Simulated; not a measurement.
# SrAl2: where the electrons are, part 2 of 2

For SrAl2 at its listed geometry, this session asks how the density differs from that of free atoms, which states sit where, how the functional moves the density, how compression changes the bonding charge, how the density follows a moved atom and where an added electron goes.

DFT PBE, scalar-relativistic, plane waves, PAW.

## Step 6: The cell at 85 % of its volume

Fractional coordinates and the k mesh are kept.

Input file input.yaml:

```yaml
crystal:
  lattice:
    - [0.0, 3.9110308602, 3.9110308602]
    - [3.9110308602, 0.0, 3.9110308602]
    - [3.9110308602, 3.9110308602, 0.0]
  atoms:
    - { symbol: Sr, position: [0.0, 0.0, 0.0] }
    - { symbol: Sr, position: [0.25, 0.25, 0.25] }
    - { symbol: Al, position: [0.625, 0.625, 0.625] }
    - { symbol: Al, position: [0.125, 0.625, 0.625] }
    - { symbol: Al, position: [0.625, 0.125, 0.625] }
    - { symbol: Al, position: [0.625, 0.625, 0.125] }
basis:
  ecutwfc: 420
  fft_grid_basis: typed
kpoints:
  mp_grid: { grid: [8, 8, 8] }
hamiltonian:
  xc: pbe
  pseudopotentials: { kind: paw }
scf:
  occupations: { method: gaussian, width: 0.05 }
output:
  forces: true
  stress: true
  eigenvalues: true
  bader: true
  write_density: true
  volumetric_format: npy
  elf: true
```

On the command line:

```
dft run input.yaml --threads 2 --pin off --max-ram 4096MiB --backend cpu --events-out ev --progress --plain --runs-dir out
```

What it wrote, shortened:

```text
Warning: RAYON_NUM_THREADS=2 ignored (pool sized by the plan → 2); use --threads N
[...]
Pseudopotentials: kind: paw
Pseudopotential: Sr, paw, valence charge 10, recommended cutoff 420 eV (normal), Sr.paw
Pseudopotential: Al, paw, valence charge 3, recommended cutoff 420 eV (normal), Al.paw
Functional definition: PBE
[...]
Crystal: 6 atoms, lattice volume = 119.648 Å³
Basis set: ecut = 420 eV, 2277 PW (Γ), exchange–correlation on 80×80×80 points (8 copies of the dense FFT grid, shifted against one another)
Bands: 22, of which v1, the nominal top of the filled ones, is band 16 counted from 1 (15 counted from 0)
Symmetry: 48 space group operations
Space group: Fd-3m (ITA 227), of the structure as read, at distance tolerance 4.9e-5 Å
k-points: 29 of 512
[...]
SCF iter   1: F=—  HF=-9239.285320 eV  |F-HF|=—  |Δ(HF+E_count)|=         —  Δρ=2.02e-3  dr2=1.51e-2  ethr=1.77e-3  ⟨swp⟩=11.3  Hψ=4786  notcnv=0
[...]
Fermi energy:    9.206893 eV
[...]
--- Forces (eV/Å), atoms counted from 1 ---
  atom   1  Sr    -0.00000000     0.00000000     0.00000000
  atom   2  Sr    -0.00000000    -0.00000000    -0.00000000
  atom   3  Al     0.00000000    -0.00000000    -0.00000000
  atom   4  Al     0.00000000    -0.00000000     0.00000000
  atom   5  Al     0.00000000    -0.00000000    -0.00000000
  atom   6  Al     0.00000000    -0.00000000     0.00000000
[...]
--- Stress (GPa, compression-positive) ---
       11.837069      -0.000000      -0.000000
       -0.000000      11.837069       0.000000
       -0.000000       0.000000      11.837069
  P = ⅓ Tr σ = 11.8371 GPa (118.371 kbar)
--- Band table (eV; the first three rows and the last of 29) ---
[... band rows left out ...]
[...]
--- Bader charges: 6 sites ---
  site symbol  charge [e]  shift [e]
     0     Sr      1.0354     0.0000
     1     Sr      1.0354     0.0000
     2     Al     -0.5178     0.0000
     3     Al     -0.5177     0.0000
     4     Al     -0.5176     0.0000
     5     Al     -0.5177     0.0000
  estimated error of the sums over rays = 3.2e-4 e
```

It took 25 s on 2 threads of Arm Neoverse N1, shared host; peak memory 0.39 GiB.

Deformation density at this volume.

Deformation density in a lattice plane of the grid's cell (edges 5.53 and 5.53 Å, at 0.625 of the third edge), which holds Al.

Ten even steps from ' ' (-60.58 × 10⁻³ e/Å³) to '@' (33.09 × 10⁻³ e/Å³):
```
%%##**++++++++++**##%%@@@@@@%%**==--==**##@@@@@@
%%%%####**********####%%@@@@@@%%##****##%%@@@@@@
####****####%%%%####**####%%%%%%%%######%%%%%%%%
++====++**##%%@@%%##**++==++++**######%%######**
::....::==**%%@@@@%%**==::....::--++**####**++--
        ..--**@@@@@@##==..        ::++##%%##++--
..          ==##@@@@%%++..          --**%%%%##==
==          ..==##%%%%**--          ..++%%@@@@##
**--..        --++##%%##++::        ..==##@@@@@@
%%**==::....::--++**####**++--::....::==**%%@@@@
%%##**++====++**######%%######**++++==++**##%%@@
%%####****####%%%%%%%%######%%%%%%%%####**####%%
******####%%%%@@@@@@%%##****##%%@@@@@@%%####****
++++++++**##%%@@@@@@##**==--==**%%@@@@@@%%##**++
========++**##%%%%%%##++::    ::++##%%%%%%##**++
==--------==**######**==..      ..--**######**++
==--::::::--==**####**==..          --++####**++
==--::::::--==++**####++--          ..==**####**
**==--------==++**######**--..      ..==**######
##**++========++**##%%%%%%##++::    ::++##%%%%%%
```
Columns run along the first of these edges and rows up along the second, over one cell in 24 and 20 even steps from the bottom left corner. Atoms in the plane (fractional): Al at (0.62, 0.62), Al at (0.12, 0.62), Al at (0.62, 0.12).

Describe the bonding charge.

Al–Al (2.77 Å): Δρ is +0.03 e/Å³ at the midpoint. Al–Sr (3.24 Å): Δρ is about zero at the midpoint. Sr–Sr (3.39 Å): Δρ is −0.04 e/Å³ at the midpoint. In all about 0.14 e an atom is rearranged against the free atoms. Bader charges: Sr +1.03 and Al −0.52 e.

## Step 7: Moving Al3 by 0.10 Å

The shift is (-0.036, 0.039, 0.085) Å; all periodic copies of the atom move with it.

Input file input.yaml:

```yaml
crystal:
  lattice:
    - [0.0, 4.1287469659, 4.1287469659]
    - [4.1287469659, 0.0, 4.1287469659]
    - [4.1287469659, 4.1287469659, 0.0]
  atoms:
    - { symbol: Sr, position: [0.0, 0.0, 0.0] }
    - { symbol: Sr, position: [0.25, 0.25, 0.25] }
    - { symbol: Al, position: [0.6443431796, 0.6261940951, 0.6150094186] }
    - { symbol: Al, position: [0.125, 0.625, 0.625] }
    - { symbol: Al, position: [0.625, 0.125, 0.625] }
    - { symbol: Al, position: [0.625, 0.625, 0.125] }
basis:
  ecutwfc: 420
  fft_grid_basis: typed
kpoints:
  mp_grid: { grid: [8, 8, 8] }
hamiltonian:
  xc: pbe
  pseudopotentials: { kind: paw }
scf:
  occupations: { method: gaussian, width: 0.05 }
output:
  forces: true
  stress: true
  eigenvalues: true
  bader: true
  write_density: true
  volumetric_format: npy
```

On the command line:

```
dft run input.yaml --threads 2 --pin off --max-ram 4096MiB --backend cpu --events-out ev --progress --plain --runs-dir out
```

What it wrote, shortened:

```text
Warning: RAYON_NUM_THREADS=2 ignored (pool sized by the plan → 2); use --threads N
[...]
[... 4 set-up lines as earlier in the session ...]
[...]
Crystal: 6 atoms, lattice volume = 140.762 Å³
Basis set: ecut = 420 eV, 2733 PW (Γ), exchange–correlation on 80×80×80 points (8 copies of the dense FFT grid, shifted against one another)
Bands: 22, of which v1, the nominal top of the filled ones, is band 16 counted from 1 (15 counted from 0)
Symmetry: 1 space group operations
Space group: P1 (ITA 1), of the structure as read, at distance tolerance 5.2e-5 Å
k-points: 260 of 512 (time reversal used)
[...]
Fermi energy:    7.540906 eV
[...]
--- Forces (eV/Å), atoms counted from 1 ---
  atom   1  Sr    -0.06774495     0.01475134     0.08248212
  atom   2  Sr    -0.07707066     0.02442361     0.07108952
  atom   3  Al     0.12080803    -0.15570052    -0.32437312
  atom   4  Al    -0.04908336     0.08976803     0.09349697
  atom   5  Al     0.04658504    -0.00719431     0.05810434
  atom   6  Al     0.02650326     0.03395298     0.01920346
[...]
--- Stress (GPa, compression-positive) ---
        0.630038      -0.011514      -0.011366
       -0.011514       0.644580       0.035712
       -0.011366       0.035712       0.670112
  P = ⅓ Tr σ = 0.6482 GPa (6.482 kbar)
--- Band table (eV; the first three rows and the last of 260) ---
[... band rows left out ...]
[...]
--- Bader charges: 6 sites ---
  site symbol  charge [e]  shift [e]
     0     Sr      1.1312     0.0000
     1     Sr      1.1332     0.0000
     2     Al     -0.5712     0.0000
     3     Al     -0.5615     0.0000
     4     Al     -0.5660     0.0000
     5     Al     -0.5657     0.0000
  estimated error of the sums over rays = 3.8e-4 e
```

It took 98 s on 2 threads of Arm Neoverse N1, shared host; peak memory 0.83 GiB.

Change of the density less the rigid motion of the neutral atom's own density.

About 0.05 e is rearranged in the cell. The largest gain outside the cores, 0.007 e/Å³, lies 1.3 Å from an Al nucleus, and the largest loss, 0.006 e/Å³, 1.3 Å from an Al nucleus.

The force on it changes by 0.38 eV/Å along the move, against it: a stiffness of about 3.8 eV/Å² for this sublattice shift.

## Step 8: Adding 0.2 electron a cell

A uniform background keeps the cell neutral, and the atoms stay fixed.

Input file input.yaml:

```yaml
crystal:
  lattice:
    - [0.0, 4.1287469659, 4.1287469659]
    - [4.1287469659, 0.0, 4.1287469659]
    - [4.1287469659, 4.1287469659, 0.0]
  atoms:
    - { symbol: Sr, position: [0.0, 0.0, 0.0] }
    - { symbol: Sr, position: [0.25, 0.25, 0.25] }
    - { symbol: Al, position: [0.625, 0.625, 0.625] }
    - { symbol: Al, position: [0.125, 0.625, 0.625] }
    - { symbol: Al, position: [0.625, 0.125, 0.625] }
    - { symbol: Al, position: [0.625, 0.625, 0.125] }
total_charge: -0.2
basis:
  ecutwfc: 420
  fft_grid_basis: typed
kpoints:
  mp_grid: { grid: [8, 8, 8] }
hamiltonian:
  xc: pbe
  pseudopotentials: { kind: paw }
scf:
  occupations: { method: gaussian, width: 0.05 }
output:
  forces: true
  stress: true
  eigenvalues: true
  bader: true
  write_density: true
  volumetric_format: npy
```

On the command line:

```
dft run input.yaml --threads 2 --pin off --max-ram 4096MiB --backend cpu --events-out ev --progress --plain --runs-dir out
```

What it wrote, shortened:

```text
Warning: RAYON_NUM_THREADS=2 ignored (pool sized by the plan → 2); use --threads N
[...]
[... 4 set-up lines as earlier in the session ...]
[...]
Crystal: 6 atoms, lattice volume = 140.762 Å³
Basis set: ecut = 420 eV, 2733 PW (Γ), exchange–correlation on 80×80×80 points (8 copies of the dense FFT grid, shifted against one another)
Bands: 23, of which v1, the nominal top of the filled ones, is band 16 counted from 1 (15 counted from 0)
[... 2 set-up lines as earlier in the session ...]
k-points: 29 of 512
[...]
SCF iter   1: F=—  HF=-9238.532839 eV  |F-HF|=—  |Δ(HF+E_count)|=         —  Δρ=5.49e-3  dr2=1.17e-1  ethr=1.77e-3  ⟨swp⟩=11.8  Hψ=5047  notcnv=0  defer=4
[...]
Fermi energy:    7.616963 eV
[...]
--- Forces (eV/Å), atoms counted from 1 ---
  atom   1  Sr    -0.00000000     0.00000000    -0.00000000
  atom   2  Sr    -0.00000000     0.00000000     0.00000000
  atom   3  Al     0.00000000    -0.00000000    -0.00000000
  atom   4  Al     0.00000000    -0.00000000    -0.00000000
  atom   5  Al     0.00000000    -0.00000000    -0.00000000
  atom   6  Al     0.00000000    -0.00000000    -0.00000000
[...]
--- Stress (GPa, compression-positive) ---
       -0.661712      -0.000000      -0.000000
        0.000000      -0.661712      -0.000000
        0.000000      -0.000000      -0.661712
  P = ⅓ Tr σ = -0.6617 GPa (-6.617 kbar)
--- Band table (eV; the first three rows and the last of 29) ---
[... band rows left out ...]
[...]
--- Bader charges: 6 sites ---
  site symbol  charge [e]  shift [e]
     0     Sr      1.1129     0.0000
     1     Sr      1.1129     0.0000
     2     Al     -0.6065     0.0000
     3     Al     -0.6064     0.0000
     4     Al     -0.6064     0.0000
     5     Al     -0.6064     0.0000
  estimated error of the sums over rays = 2.6e-4 e
```

Run time: 21 s. Hardware: 2 threads of Arm Neoverse N1, shared host; peak memory 0.4 GiB.

Change of density for each electron added.

Density after less before, for each carrier, in a lattice plane of the grid's cell (edges 5.84 and 5.84 Å, at 0.625 of the third edge), which holds Al.

Values in 10⁻³ per Å³, 12 rows by 12 columns:
```
 9.59  8.97  7.94  7.63  8.45  9.40  9.55  8.35  6.09  5.25  7.29  9.08
 9.55 10.50  9.91  9.05  9.40 10.39 10.28  8.51  6.08  4.59  5.17  7.29
 4.86  5.14  9.58  9.90  9.55 10.28  7.28  4.48  5.33  4.82  4.59  5.25
 2.86  0.49  1.42  7.82  8.35  8.51  4.48  0.50  0.91  5.33  6.08  6.09
 7.82  1.42  0.49  2.86  6.09  6.08  5.33  0.91  0.50  4.48  8.51  8.35
 9.90  9.58  5.14  4.86  5.25  4.59  4.82  5.33  4.48  7.28 10.28  9.55
 9.05  9.91 10.50  9.55  7.29  5.17  4.59  6.08  8.51 10.28 10.39  9.40
 7.63  7.94  8.97  9.59  9.08  7.29  5.25  6.09  8.35  9.55  9.40  8.45
 6.15  5.75  6.85  8.38  9.59  9.55  4.86  2.86  7.82  9.90  9.05  7.63
 5.75  4.20  4.78  6.85  8.97 10.50  5.14  0.49  1.42  9.58  9.91  7.94
 6.85  4.78  4.20  5.75  7.94  9.91  9.58  1.42  0.49  5.14 10.50  8.97
 8.38  6.85  5.75  6.15  7.63  9.05  9.90  7.82  2.86  4.86  9.55  9.59
```
Columns run along the first of these edges and rows up along the second, over one cell in 12 and 12 even steps from the bottom left corner. Atoms in the plane (fractional): Al at (0.63, 0.62), Al at (0.13, 0.62), Al at (0.63, 0.12).

Where does the doped charge go?

- In space (atomic cells sized by Bader volumes, not orbital character) the change of density that the added electron brings, screening included, divides as Al about 70 % and Sr about 30 %; this need not match the band edge's orbital character.
- Outside the cores it is densest 1.2 Å from an Al nucleus.
- There is almost no counter-flow of charge.

## Step 9: Outcome

This closing draws on all 2 parts.

| quantity | value |
| --- | --- |
| gap on the mesh | none (metal) |
| pressure | 0.6 GPa |
| Bader charges | Sr +1.13, Al -0.57 e |
| the states at the Fermi level | Al 3p (80 %) and Al 3s (15 %) |
| with PBEsol | gap none (metal), -1.1 GPa, 21 s against 22 s |
| at 85 % volume | 11.8 GPa, gap none (metal), Bader Sr +1.03, Al -0.52 e |
| stiffness against the shift of Al3 | 3.8 eV/Å² |

What this shows: Al–Al (2.92 Å): Δρ is +0.02 e/Å³ at the midpoint. Al–Sr (3.42 Å): Δρ is about zero at the midpoint. Al–Al goes from 2.92 to 2.77 Å with the volume, and the deformation density at its midpoint from +0.02 to +0.03 e/Å³. In space (atomic cells sized by Bader volumes, not orbital character) the change of density that the added electron brings, screening included, divides as Al about 70 % and Sr about 30 %; this need not match the band edge's orbital character.

In a charged cell the pressure and stress hold a term of the neutralising background, so they aren't those of the solid.
